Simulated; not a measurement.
# Ba2GdTaO6 (I4/m): melt, quench and glass

What does a liquid and a glass of the formula of Ba2GdTaO6 (I4/m) look like? Random packing, a short run at 3300 K, a quench and a relaxation.

Program: an electronic-structure code. Level of theory: DFT PBE, scalar-relativistic, plane waves, PAW. These are calculated values, not measurements.

## (1) The structure to begin with

The cell holds 10 atoms (Ba2GdO6Ta): a = 5.757 Å, b = 5.757 Å, c = 5.757 Å, α = 90.00°, β = 90.00°, γ = 90.00°.

Structure file:

```xyz
10
Lattice="5.7568 0.0000 0.0000 0.0000 5.7568 0.0000 0.0000 0.0000 5.7568" Properties=species:S:1:pos:R:3 pbc="T T T"
Ba    3.8725    5.1555    1.2991
Ba    1.8167    3.2787    2.3427
Gd    2.7941    1.5555    4.8808
O     3.5497    1.4206    2.9687
O     4.3259    4.4179    4.6039
O     1.3034    2.4888    0.0490
O     1.4737    5.5170    4.8538
O     0.0251    0.2829    2.9726
O     5.4899    2.5505    3.5324
Ta    5.6175    1.3025    5.3932
```

The host was relaxed before at PBE: a = 6.027 Å, b = 6.027 Å, c = 8.611 Å, α = 90.00°, β = 90.00°, γ = 90.00° (conventional cell), 15.638 Å³/atom.

## (2) Relaxing the overlaps of the random packing

input.yaml

```yaml
crystal:
  lattice:
    - [5.7568276786, 0.0, 0.0]
    - [0.0, 5.7568276786, 0.0]
    - [0.0, 0.0, 5.7568276786]
  atoms:
    - { symbol: Ba, position: [0.6726773529, 0.8955399444, 0.2256687607] }
    - { symbol: Ba, position: [0.3155682028, 0.5695305135, 0.4069342865] }
    - { symbol: Gd, position: [0.485357651, 0.2702000923, 0.8478335004], spin: 7.46 }
    - { symbol: O, position: [0.6166153074, 0.2467743263, 0.5156910923] }
    - { symbol: O, position: [0.7514460931, 0.7674268421, 0.799723763] }
    - { symbol: O, position: [0.2264081777, 0.4323208027, 0.0085194307] }
    - { symbol: O, position: [0.2559980173, 0.958340384, 0.843133837] }
    - { symbol: O, position: [0.0043677521, 0.0491419814, 0.5163686207] }
    - { symbol: O, position: [0.9536408384, 0.4430415473, 0.6136093764] }
    - { symbol: Ta, position: [0.9758044684, 0.2262581783, 0.9368416365] }
basis:
  ecutwfc: 420
kpoints:
  mp_grid: { grid: [1, 1, 1] }
hamiltonian:
  xc: pbe
scf:
  occupations: { method: gaussian, width: 0.1 }
  lower_state_search: "off"
  convergence: { dr2_threshold: 0.0001 }
output:
  forces: true
  stress: false
  eigenvalues: true
  populations: true
  hubbard: { sites: [{ species: Gd, l: f }] }
magnetization:
  spin_polarized: true
relax:
  adjacent_minimum: "off"
  f_tol: 0.3
  max_steps: 10
```

The run is started by

```sh
$ dft run input.yaml --threads 8 --pin off --max-ram 14336MiB --backend cpu --events-out ev --progress --plain --runs-dir out
```

The program printed:

```text
Warning: scf.convergence.dr2_threshold = 1e-4 eV is looser than this run's default, which is 1e-7 eV or tighter. The error in the forces grows as the threshold's square root, so leave the key out unless less accurate forces are enough
Warning: RAYON_NUM_THREADS=8 ignored (pool sized by the plan → 8); use --threads N
Gd: projections on atomic orbitals take those of the free atom [Kr 4d10] 4f7 5s2 5p6 5d1 6s2, of charge +0.00 (hamiltonian.pseudopotentials.projection_atoms); the dataset's partial waves leave at most 2.5e-4 of an orbital's norm unspanned inside its sphere
Engine: dft, aarch64-unknown-linux-gnu
Pseudopotentials: kind: paw
Pseudopotential: Ba, paw, valence charge 10, recommended cutoff 420 eV (normal), Ba.paw
Pseudopotential: Gd, paw, valence charge 18, recommended cutoff 420 eV (normal), Gd.paw
Pseudopotential: O, paw, valence charge 6, recommended cutoff 420 eV (normal), O.paw
Pseudopotential: Ta, paw, valence charge 13, recommended cutoff 420 eV (normal), Ta.paw
Functional definition: PBE
  parameter kappa = 0.804
  parameter beta = 0.06672455060314922
  exchange = pbe_x(kappa = kappa, mu = beta*pi^2/3)
  correlation = pbe_c(beta = beta)
Crystal: 10 atoms, lattice volume = 190.787 Å³
Basis set: ecut = 420 eV, 3743 PW (Γ), exchange–correlation on 80×80×80 points (8 copies of the dense FFT grid, shifted against one another)
Bands: 58, of which v1, the nominal top of the filled ones, is band 44 counted from 1 (43 counted from 0)
Symmetry: 1 space group operations
Space group: P1 (ITA 1), of the structure as read, at distance tolerance 5.8e-5 Å
Magnetic group: BNS 1.1 (UNI 1), of the structure as read, at distance tolerance 5.8e-5 Å
k-points: 1
Non-local potential: Ba, projectors of the file, l = 0: 3, l = 1: 2, l = 2: 2, l = 3: 2
Non-local potential: Gd, projectors of the file, l = 0: 3, l = 1: 2, l = 2: 2, l = 3: 3
Non-local potential: O, projectors of the file, l = 0: 2, l = 1: 2, l = 2: 1
Non-local potential: Ta, projectors of the file, l = 0: 3, l = 1: 2, l = 2: 2, l = 3: 1
PAW form: soft (Blöchl's): semilocal exchange-correlation on the pseudo side does not see the compensation charge
PAW one-centre angular grid: Ba, 194 points (default); XC on 64 Gauss nodes
PAW one-centre angular grid: Gd, 590 points (default); XC on 64 Gauss nodes
PAW one-centre angular grid: O, 110 points (default); XC on 64 Gauss nodes
PAW one-centre angular grid: Ta, 590 points (default); XC on 64 Gauss nodes
Initial density: superposition of atomic densities (chi_scale 0.1, normalization cell, long waves kept (reshape's long-wave potential 0.10 eV rms))
Starting moments: Σ|m| = 7.46 μB on 1 of 10 sites
Initial wavefunctions: pseudopotential atomic-orbital guess
Functional: x = pbe(κ = 0.804, μ = 0.2195149727645171), c = pbe(β = 0.06672455060314922)
SCF iter   1: F=—  HF=-34608.892105 eV  |F-HF|=—  |Δ(HF+E_count)|=         —  Δρ=3.83e-1 (↑1.79e-1 ↓3.83e-1)  dr2=9.27e2  dr2_m=2.96e1  M=1.213 μB ∫|m|=1.783 μB  β_m=0.02  ethr=3.10e-3  ⟨swp⟩=9.5  Hψ=597  notcnv=0
Mixer restart at iter 1: flushing history
preconditioner: auto → Kerker (q_TF=auto, 2.394 Å⁻¹)  [metal: Δε(μ)=0.079 eV  Ē_g=9.775 eV  σ=0.100 eV  W_gap=0.42  n_scr=32 (ndim 8)  ℏωp=22.2 eV  f_vac=0.000  D(μ)=12.85/eV (n_scr^D=146)]
spin=Collinear: Kerker preconditioning applied to the charge; magnetization (m = ρ↑ − ρ↓) channel mixes plain (no charge-response kernel on spin).
SCF iter   2: F=—  HF=-34590.420076 eV  |F-HF|=—  |Δ(HF+E_count)|=    1.85e1  Δρ=3.58e-1 (↑1.63e-1 ↓3.58e-1)  dr2=7.97e2  dr2_m=2.69e1  M=0.912 μB ∫|m|=1.552 μB  β_m=0.03  ethr=3.10e-3  ⟨swp⟩=3.0  Hψ=277  notcnv=0  defer=11
Mixer restart at iter 2: flushing history
preconditioner: auto → Resta (q_TF=auto, 2.394 Å⁻¹)  ε∞=6.5  [insulator: Δε(μ)=0.144 eV  Ē_g=9.510 eV  σ=0.100 eV  W_gap=0.69  n_scr=32 (ndim 8)  ℏωp=22.3 eV  f_vac=0.000  D(μ)=11.57/eV (n_scr^D=122)  ε∞_Penn≈6.5]
spin=Collinear: Resta preconditioning applied to the charge; magnetization (m = ρ↑ − ρ↓) channel mixes plain (no charge-response kernel on spin).
[... 25 lines left out ...]
SCF iter  22: F=—  HF=-34562.240708 eV  |F-HF|=—  |Δ(HF+E_count)|=   9.91e-5  Δρ=5.03e-4 (↑2.59e-4 ↓5.03e-4)  dr2=6.88e-4  dr2_m=1.36e-4  M=7.000 μB ∫|m|=9.043 μB  β_m=0.53  ethr=2.05e-6  ⟨swp⟩=2.0  Hψ=184  notcnv=0  defer=8
SCF iter  23: F=—  HF=-34562.240832 eV  |F-HF|=—  |Δ(HF+E_count)|=   1.23e-4  Δρ=2.88e-4 (↑2.88e-4 ↓2.41e-4)  dr2=2.80e-4  dr2_m=5.56e-5  M=7.000 μB ∫|m|=9.047 μB  β_m=0.51  ethr=7.91e-7  ⟨swp⟩=2.0  Hψ=173  notcnv=0  defer=8
SCF iter  24: F=—  HF=-34562.240841 eV  |F-HF|=—  |Δ(HF+E_count)|=   9.31e-6  Δρ=2.54e-4 (↑1.75e-4 ↓2.54e-4)  dr2=1.70e-4  dr2_m=4.96e-5  M=7.000 μB ∫|m|=9.048 μB  β_m=0.59  ethr=3.21e-7  ⟨swp⟩=2.0  Hψ=154  notcnv=0  defer=8
SCF iter  25: F=—  HF=-34562.240892 eV  |F-HF|=—  |Δ(HF+E_count)|=   5.05e-5  Δρ=1.71e-4 (↑1.18e-4 ↓1.71e-4)  dr2=1.05e-4  dr2_m=1.74e-5  M=7.000 μB ∫|m|=9.050 μB  β_m=0.55  ethr=1.96e-7  ⟨swp⟩=2.0  Hψ=171  notcnv=0  defer=8
SCF iter  26: F=-34562.240897 eV  HF=-34562.240910 eV  |F-HF|=1.30e-5  |Δ(HF+E_count)|=   1.84e-5  Δρ=1.04e-4 (↑6.09e-5 ↓1.04e-4)  dr2=2.44e-5  dr2_m=7.83e-6  M=7.000 μB ∫|m|=9.052 μB  ethr=1.15e-7  ⟨swp⟩=14.5  Hψ=696  notcnv=0
SCF 1 converged in 26 iterations: F = -34562.240897 eV  dr2 = 2.44e-5
relax step   1: F+E_penalty+E_count = -34562.24089691 eV  Δ(F+E_penalty+E_count) = +0.000e0 eV  max|allowed force component| = 9.352e0 eV/Å  Δτ_max = 0.0000 Å  (26 SCF iters, accepted)
[... 19 lines left out ...]
relax step   2: F+E_penalty+E_count = -34565.62785709 eV  Δ(F+E_penalty+E_count) = -3.387e0 eV  max|allowed force component| = 9.072e0 eV/Å  Δτ_max = 0.1949 Å  (12 SCF iters, accepted)
[... 70 lines left out ...]
relax step   5: F+E_penalty+E_count = -34571.31020416 eV  Δ(F+E_penalty+E_count) = -1.316e0 eV  max|allowed force component| = 9.565e-1 eV/Å  Δτ_max = 0.1941 Å  (37 SCF iters, accepted)
[... 66 lines left out ...]
relax step  10: F+E_penalty+E_count = -34574.51945075 eV  Δ(F+E_penalty+E_count) = -7.625e-1 eV  max|allowed force component| = 1.729e0 eV/Å  Δτ_max = 0.1967 Å  (9 SCF iters, accepted)
Step failed. What follows is not a result of the run: it is the report of the last solve that finished, which converged after 9 SCF iterations.
Magnetization: 8.9822 μB (47.9911 up, 39.0089 down)
Absolute magnetization: 9.0684 μB (∫|ρ↑−ρ↓|, with the PAW one-centre terms)
Spin contamination: 0.0165 ħ² per cell (⟨S²⟩ above its minimum at these occupations)
Per-site moments (μB) at R_I (Å): [(0.021774384099854403, 1.007504628081332), (0.004658858704114412, 1.0171186407691761), (6.649477896451633, 0.8462062087004096), (0.05051494230283856, 0.8807035178369177), (0.5244590455644839, 0.8462062087004096), (0.06042526279456015, 0.8134182450641241), (0.25841052882550997, 0.7965790560406003), (-0.007413270707755279, 0.7828850544667648), (0.0877603338862505, 0.8069998993520675), (0.08991274882538028, 0.7828850544667648)]
Free energy (F): -34574.519451 eV
Harris-Foulkes:  -34574.519500 eV  (|F-HF|=4.96e-5)
Internal energy: -34574.516042 eV  (E = F + TS)
E sigma→0 (E₀):  -34574.517746 eV
Entropy (-TS):   -0.003409 eV (-0.341 meV/atom)
Fermi energy:    7.874819 eV
--- Per-component energies (eV) ---
  E_band       = -403.944285
  E_kinetic    = 2161.883952
  E_local      = -7348.813241  (includes V_loc(G=0)·N_el)
  E_nonlocal   = 706.439540
  E_hartree    = 2937.802622
  E_xc         = -1234.776919
  E_vxc        = -1298.275196  (∫ρ·V_xc dr)
  E_paw        = -26244.611085  (= ΣΔE_a)
  E_vpaw       = -500.763515  (= ΣTr[D̂ρ^β])
  E_aug_tail   = 0.014500  (compensation charges beyond the density's cutoff)
  E_ewald      = -5552.455410
  E_smearing   = -0.003409  (= −TS)
  E_closure    = -0.000000  (closes the sum)
  Σ components = -34574.519451   (vs F -34574.519451, Δ=0.00e0)
--- Forces (eV/Å), atoms counted from 1 ---
  atom   1  Ba    -0.13335994     0.06243134     0.05875563
  atom   2  Ba    -0.48774463    -0.24696056    -0.32258466
  atom   3  Gd     0.15188419    -0.52452362    -0.49826445
  atom   4  O     -0.61572717     0.41302538     0.81420137
  atom   5  O      0.24848913     1.72854393     0.78753935
  atom   6  O     -0.14735544    -0.23784223    -0.03518215
  atom   7  O      0.14170034    -0.16495479     0.30965582
  atom   8  O      0.21085460    -0.31983688     0.43919016
  atom   9  O      0.19083955    -0.53393119    -0.36345563
  atom  10  Ta     0.43839729    -0.17831679    -1.19220121
  max |Σ_I F_I| component: 2.37e-3 eV/Å
--- Band table (eV) ---
[... 2 lines left out ...]
End of that report.
Error: geometry relaxation did not converge after 10 steps: max|allowed force component| = 1.73e0 eV/Å (threshold 3.0e-1). Raise `relax.max_steps` over both its present limit and 10, loosen `relax.f_tol`, or start from a geometry closer to equilibrium. Where this run's directory can be resumed (`checkpoint.write`), a resume goes on for up to `relax.max_steps` more
```

Wall time 9.3 s (8 threads of Arm Neoverse V2, shared host); peak memory 0.46 GiB.

Step by step:

```csv
step,energy from step 1 (eV/cell),largest force component (eV/Å)
1,0.0000,9.3525
2,-3.3870,9.0724
3,-5.9572,5.8703
4,-7.7533,1.9296
5,-9.0693,0.9566
6,-10.0739,0.7707
7,-10.5097,1.3131
8,-11.0582,1.1167
9,-11.5160,1.1591
10,-12.2786,1.7288
```

Step 1 is the start. It did not converge within 10 steps.

Largest move: Ta10, 1.24 Å.

## (3) The hot run at 3300 K

input.yaml

```yaml
crystal:
  lattice:
    - [5.7568276786, 0.0, 0.0]
    - [0.0, 5.7568276786, 0.0]
    - [0.0, 0.0, 5.7568276786]
  atoms:
    - { symbol: Ba, position: [0.6856593979, 0.9613230253, 0.262177033] }
    - { symbol: Ba, position: [0.2165925523, 0.6052901345, 0.3650352446] }
    - { symbol: Gd, position: [0.5885442798, 0.3572830585, 0.8247266142], spin: 7.46 }
    - { symbol: O, position: [0.4504915111, 0.2525462079, 0.4968293581] }
    - { symbol: O, position: [0.6603305175, 0.6950195878, 0.9128266979] }
    - { symbol: O, position: [0.2263015454, 0.4146462485, -0.0183905105] }
    - { symbol: O, position: [0.3585865541, 0.9868864099, 0.9230446518] }
    - { symbol: O, position: [0.030939262, -0.0009876968, 0.5058249374] }
    - { symbol: O, position: [0.9299012058, 0.4242062011, 0.6613446177] }
    - { symbol: Ta, position: [1.1105369757, 0.1623612955, 0.7809054311] }
basis:
  ecutwfc: 420
kpoints:
  mp_grid: { grid: [1, 1, 1] }
hamiltonian:
  xc: pbe
scf:
  occupations: { method: gaussian, width: 0.1 }
  lower_state_search: "off"
  convergence: { dr2_threshold: 1.0e-06 }
output:
  forces: true
  stress: true
  eigenvalues: true
  populations: true
magnetization:
  spin_polarized: true
md:
  timestep: 2.0
  n_steps: 240
  ensemble: nvt_langevin
  friction: 0.04
  temperature: 3300
  initial_velocities: maxwell_boltzmann
  seed: 288862
```

The run is started by

```sh
$ dft run input.yaml --threads 8 --pin off --max-ram 14336MiB --backend cpu --events-out ev --progress --plain --runs-dir out
```

The program printed, cut to the lines that bear on the results:

```text
Warning: md: disabling space-group detection — thermal motion breaks the input geometry's symmetry, so no spatial operation reduces the k-mesh or symmetrises the density; time reversal is kept, so that k and −k are solved as one point where they differ and the mesh holds both, and exact [...]
Warning: scf.convergence.dr2_threshold = 1e-6 eV is looser than this run's default, which is 1e-7 eV or tighter. The error in the forces grows as the threshold's square root, so leave the key out unless less accurate forces are enough
Warning: output.stress: scf.convergence.dr2_threshold = 1e-6 eV is looser than the 1e-9 eV advised for a printed stress (1e-10 eV for each atom of the cell: 10). What an SCF threshold leaves in a stress goes as its square root, and in the free energy as the threshold itself, and one [...]
Warning: RAYON_NUM_THREADS=8 ignored (pool sized by the plan → 8); use --threads N
[...]
spin=Collinear: Kerker preconditioning applied to the charge; magnetization (m = ρ↑ − ρ↓) channel mixes plain (no charge-response kernel on spin).
[...]
spin-set hold released at iteration 6 (site moments contracting): the magnetisation degrees of freedom join the quasi-Newton model from the next iteration; the mixer history was flushed
[...]
md step     0: t =     0.00 fs  T =  2970.0 K  F+E_penalty+E_count = -34574.63903626 eV  E_kin = 3.839022 eV  P_inst = 7.3800 GPa  (20 SCF iters)
[...]
md step     1: t =     2.00 fs  T =  2695.3 K  F+E_penalty+E_count = -34574.68213098 eV  E_kin = 3.483998 eV  P_inst = 8.2134 GPa  (9 SCF iters)
[...]
spin=Collinear: Resta preconditioning applied to the charge; magnetization (m = ρ↑ − ρ↓) channel mixes plain (no charge-response kernel on spin).
[...]
SCF iter   9: F=-34574.644465 eV  HF=-34574.644465 eV  |F-HF|=1.28e-7  |Δ(HF+E_count)|=   1.17e-6  Δρ=1.35e-5 (↑1.35e-5 ↓1.11e-5)  dr2=9.86e-7  dr2_m=7.08e-8  M=7.000 μB ∫|m|=8.864 μB  ethr=1.15e-9  ⟨swp⟩=5.5  Hψ=545  notcnv=0
```

## (4) The output, continued: melt, thermostat set to 3300 K

The log, continued, cut to the lines that bear on the results:

```text
[...]
md step     2: t =     4.00 fs  T =  3135.6 K  F+E_penalty+E_count = -34574.64446544 eV  E_kin = 4.053109 eV  P_inst = 9.7284 GPa  (9 SCF iters)
[...]
md step    36: t =    72.00 fs  T =  2687.6 K  F+E_penalty+E_count = -34574.92146788 eV  E_kin = 3.474038 eV  P_inst = 15.7288 GPa  (9 SCF iters)
[...]
md step    70: t =   140.00 fs  T =  4525.9 K  F+E_penalty+E_count = -34574.52428119 eV  E_kin = 5.850187 eV  P_inst = 11.6942 GPa  (9 SCF iters)
[...]
md step   104: t =   208.00 fs  T =  3098.6 K  F+E_penalty+E_count = -34576.16098213 eV  E_kin = 4.005197 eV  P_inst = 15.3666 GPa  (9 SCF iters)
[...]
md step   137: t =   274.00 fs  T =  2898.9 K  F+E_penalty+E_count = -34576.98187029 eV  E_kin = 3.747065 eV  P_inst = 14.6918 GPa  (9 SCF iters)
md step   138: t =   276.00 fs  T =  3664.2 K  F+E_penalty+E_count = -34577.44071741 eV  E_kin = 4.736311 eV  P_inst = 13.8127 GPa  (9 SCF iters)
```

## (5) More of the same log: melt, thermostat set to 3300 K

Output, continued, cut to the lines that bear on the results:

```text
md step   139: t =   278.00 fs  T =  4310.5 K  F+E_penalty+E_count = -34577.99509779 eV  E_kin = 5.571805 eV  P_inst = 12.0587 GPa  (9 SCF iters)
[...]
md step   164: t =   328.00 fs  T =  3167.2 K  F+E_penalty+E_count = -34577.52780418 eV  E_kin = 4.093912 eV  P_inst = 4.1962 GPa  (9 SCF iters)
[...]
md step   189: t =   378.00 fs  T =  3660.0 K  F+E_penalty+E_count = -34576.77147086 eV  E_kin = 4.730889 eV  P_inst = 9.8815 GPa  (9 SCF iters)
[...]
E sigma→0 (E₀):  -34575.281536 eV
Fermi energy:    8.841090 eV
[...]
--- Forces (eV/Å), atoms counted from 1 ---
  atom   1  Ba     0.03651456     0.25508852     0.36674727
  atom   2  Ba    -0.28522118    -2.49329251    -2.17242687
  atom   3  Gd     0.22239832     1.79954695     0.37438927
  atom   4  O      1.10466362    -3.00463652    -0.13692546
  atom   5  O      0.97385517     0.40251970    -0.72555176
  atom   6  O      2.49379283     0.46811846     0.25141457
  atom   7  O     -3.85810584    -2.59389650     0.61712055
```

## (6) The output, continued: melt, thermostat set to 3300 K

Output, continued, cut to the lines that bear on the results:

```text
  atom   8  O      1.59761225     2.79268175    -2.31243679
  atom   9  O     -4.88882351     0.68375226     0.76511412
  atom  10  Ta     2.60304184     1.68984641     2.97257106
[...]
--- Stress (GPa, compression-positive) ---
        4.693450       0.292941      -3.542298
        0.292943       4.945376      -1.226973
       -3.542298      -1.226972      -1.667315
  P = ⅓ Tr σ = 2.6572 GPa (26.572 kbar)
--- Band table (eV) ---
[...]
--- Löwdin populations: 10 sites ---
  site symbol       q [e]    m [muB]
     0     Ba      8.1279    -0.0006
     1     Ba      8.1142     0.0022
     2     Gd     17.0899     6.9443
     3      O      6.7956     0.0014
     4      O      7.1250     0.0183
     5      O      6.9612    -0.0018
     6      O      6.6452     0.0219
     7      O      6.9642     0.0022
     8      O      6.7078    -0.0019
     9     Ta     11.4889     0.0078
  spilling = 0.011265 (of n_electrons = 87.000000)
```

Wall time 2.5 min (8 threads of Arm Neoverse V2, shared host); peak memory 0.47 GiB.

## (7) Frames and traces

One step in 13; energies are changes from step 0; msd is the mean square displacement from the start, the centre of mass held:

```csv
time (fs),T (K),potential energy change (meV/atom),pressure (GPa),msd O (Å²),msd Gd (Å²),msd Ta (Å²),msd Ba (Å²)
0.0,2970,0.0,7.4,0.000,0.000,0.000,0.000
26.0,4016,-9.1,15.2,0.239,0.016,0.019,0.030
52.0,2115,18.4,13.6,0.488,0.104,0.042,0.091
78.0,3137,-91.8,14.5,0.786,0.073,0.074,0.074
104.0,3499,-134.1,10.8,1.411,0.078,0.082,0.091
130.0,4548,-90.8,11.1,2.008,0.094,0.131,0.074
156.0,5317,-6.5,11.3,2.683,0.207,0.221,0.085
182.0,3584,17.6,14.0,3.156,0.291,0.397,0.165
208.0,3099,-152.2,15.4,3.020,0.295,0.337,0.182
234.0,3331,-129.8,14.9,3.110,0.280,0.332,0.198
260.0,2497,-299.4,6.6,3.462,0.359,0.290,0.225
286.0,3415,-320.5,4.1,3.750,0.456,0.338,0.324
312.0,2774,-342.1,4.8,3.711,0.530,0.434,0.401
338.0,1999,-247.6,3.4,3.907,0.502,0.597,0.560
364.0,3928,-230.7,10.0,4.040,0.486,0.614,0.631
390.0,5012,-314.4,9.6,4.300,0.615,0.565,0.609
416.0,4599,-181.4,2.0,4.652,0.821,0.640,0.609
442.0,3953,-112.2,10.6,4.913,0.840,0.576,0.463
468.0,4979,-186.8,1.3,4.921,0.685,0.536,0.451
480.0,3043,-64.3,4.9,5.063,0.730,0.528,0.453
```

time (fs), T (K) and a bar:
```
      0.0       2970 ############
     20.0       3526 ################
     42.0       2586 #########
     62.0       2563 ########
     84.0       3801 ##################
    104.0       3499 ################
    126.0       4212 #####################
    146.0       3085 ############
    166.0       3759 ##################
    188.0       2672 #########
    208.0       3099 ############
    230.0       2829 ##########
    250.0       2523 ########
    272.0       2829 ##########
    292.0       2636 #########
    314.0       3666 #################
    334.0       1482 
    354.0       2617 #########
    376.0       3383 ###############
    396.0       5362 ##############################
    418.0       4392 #######################
    438.0       2328 #######
    460.0       5347 ##############################
    480.0       3043 ############
```

Pair distribution over the second half of the run:

```csv
r (Å),g O–O,g Ba–O
0.68,0.00,0.00
0.84,0.00,0.00
1.00,0.00,0.00
1.16,0.00,0.00
1.32,0.00,0.00
1.48,0.00,0.00
1.64,0.00,0.00
1.80,0.00,0.00
1.96,0.00,0.05
2.12,0.01,0.87
2.28,0.20,2.09
2.44,0.58,2.51
2.60,1.34,2.01
2.76,2.05,1.60
```

First peaks of g(r) (not always the tallest), and, where a minimum follows, the mean number of second-named atoms round a first-named one up to the next minimum:

```csv
pair,peak (Å),height,minimum (Å),neighbours
Ba–O,2.44,2.5,-,-
```

(Part 1 of 4 ends here.)
